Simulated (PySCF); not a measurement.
# C8H7FO: NMR shifts

Aim: predict the NMR shifts of C8H7FO (`CC(=O)c1ccc(F)cc1`).

The runs use PySCF 2.14.0, with density-fitted response routines of our own; the level of theory stands in each step. All values are computed, except where a source is named. Atoms are numbered from 0 throughout.

## Step 1: Starting geometry

17 atoms, charge 0, multiplicity 1; geometry from: GFN2-xTB.

Bonds of the start (Å): C0–C1 1.51, C1–O2 1.21, C1–C3 1.49, C3–C4 1.40, C4–C5 1.38, C5–C6 1.38, C6–F7 1.35, C6–C8 1.38, C8–C9 1.38, C9–C3 1.39, C0–H10 1.09, C0–H11 1.09, C0–H12 1.09, C4–H13 1.08, C5–H14 1.08, C8–H15 1.08, C9–H16 1.08.

## Step 2: NMR shieldings: PBE0/pcSseg-1

Job settings and geometry (Å):

```
{"job": {"kind": "nmr", "xc": "PBE0", "basis": "pcSseg-1"}, "charge": 0, "multiplicity": 1}
C      2.605110    -0.744967    -0.115937
C      1.736985     0.404153     0.332072
O      2.208664     1.402593     0.827111
C      0.267949     0.261803     0.138631
C     -0.543347     1.312263     0.572875
C     -1.914995     1.258191     0.435212
C     -2.474060     0.134712    -0.149673
F     -3.810517     0.065259    -0.292188
C     -1.698270    -0.923398    -0.592298
C     -0.325804    -0.856230    -0.446160
H      2.488066    -0.905283    -1.185439
H      2.325132    -1.656551     0.407569
H      3.644387    -0.510618     0.100005
H     -0.067218     2.170982     1.021937
H     -2.549532     2.063023     0.770808
H     -2.173414    -1.781070    -1.042002
H      0.273866    -1.682830    -0.792434
```

Method: GIAO PBE0/pcSseg-1 NMR shielding, non-relativistic, gas phase.

Predict these results of the whole session: ¹³C shifts against TMS (PBE0/pcSseg-1, means over atoms taken as alike); ¹H shifts against TMS (PBE0/pcSseg-1, means over atoms taken as alike); ¹⁷O shifts against H2O (PBE0/pcSseg-1); ¹⁹F shifts against CFCl3 (PBE0/pcSseg-1).

The runs gave:

| quantity | value |
| --- | --- |
| ¹³C shifts against TMS (PBE0/pcSseg-1, means over atoms taken as alike) | 198.3, 176.3, 137.8, 136.5, 121.1, 28.4 ppm |
| ¹H shifts against TMS (PBE0/pcSseg-1, means over atoms taken as alike) | 8.42, 7.41, 2.63 ppm |
| ¹⁷O shifts against H2O (PBE0/pcSseg-1) | 642.9 ppm |
| ¹⁹F shifts against CFCl3 (PBE0/pcSseg-1) | -105.8 ppm |
| measured, and computed on the same scale | F7 δ -106.0, -105.8 ppm |

What this shows: The most deshielded carbon is C1 (ketone carbonyl carbon), at 198.3 ppm: low-lying n→π* states of the double bond to the heteroatom give a large paramagnetic term (-256 ppm). At PBE0/pcSseg-1: The largest span, 1240 ppm, is at O2, where the paramagnetic term is -707 ppm. The one measured ¹⁹F shift is missed by +0.2 ppm (computed less measured, unscaled). Vibration, temperature and solvent are missing from the calculation, and it holds one conformer, so part of the miss against the measured shifts is not the functional's. NICS(1)zz of -27 ppm above the planar ring from C3 marks a diatropic (aromatic) ring current.

**Sources of the measured values.**

G. Saielli, R. Bini, A. Bagno, Computational 19F NMR. 2. Organic compounds, RSC Adv. 2014, ESI (exp. from Berger-Braun-Kalinowski 1994 and Everett 1995) reports: ¹⁹F shift of F7 against CFCl3 (phase not stated) -106 ppm.

The PBE0/pcSseg-1 NMR shielding run behind this (17 atoms in its input) needed 35 s of wall time on one thread (processor not recorded).
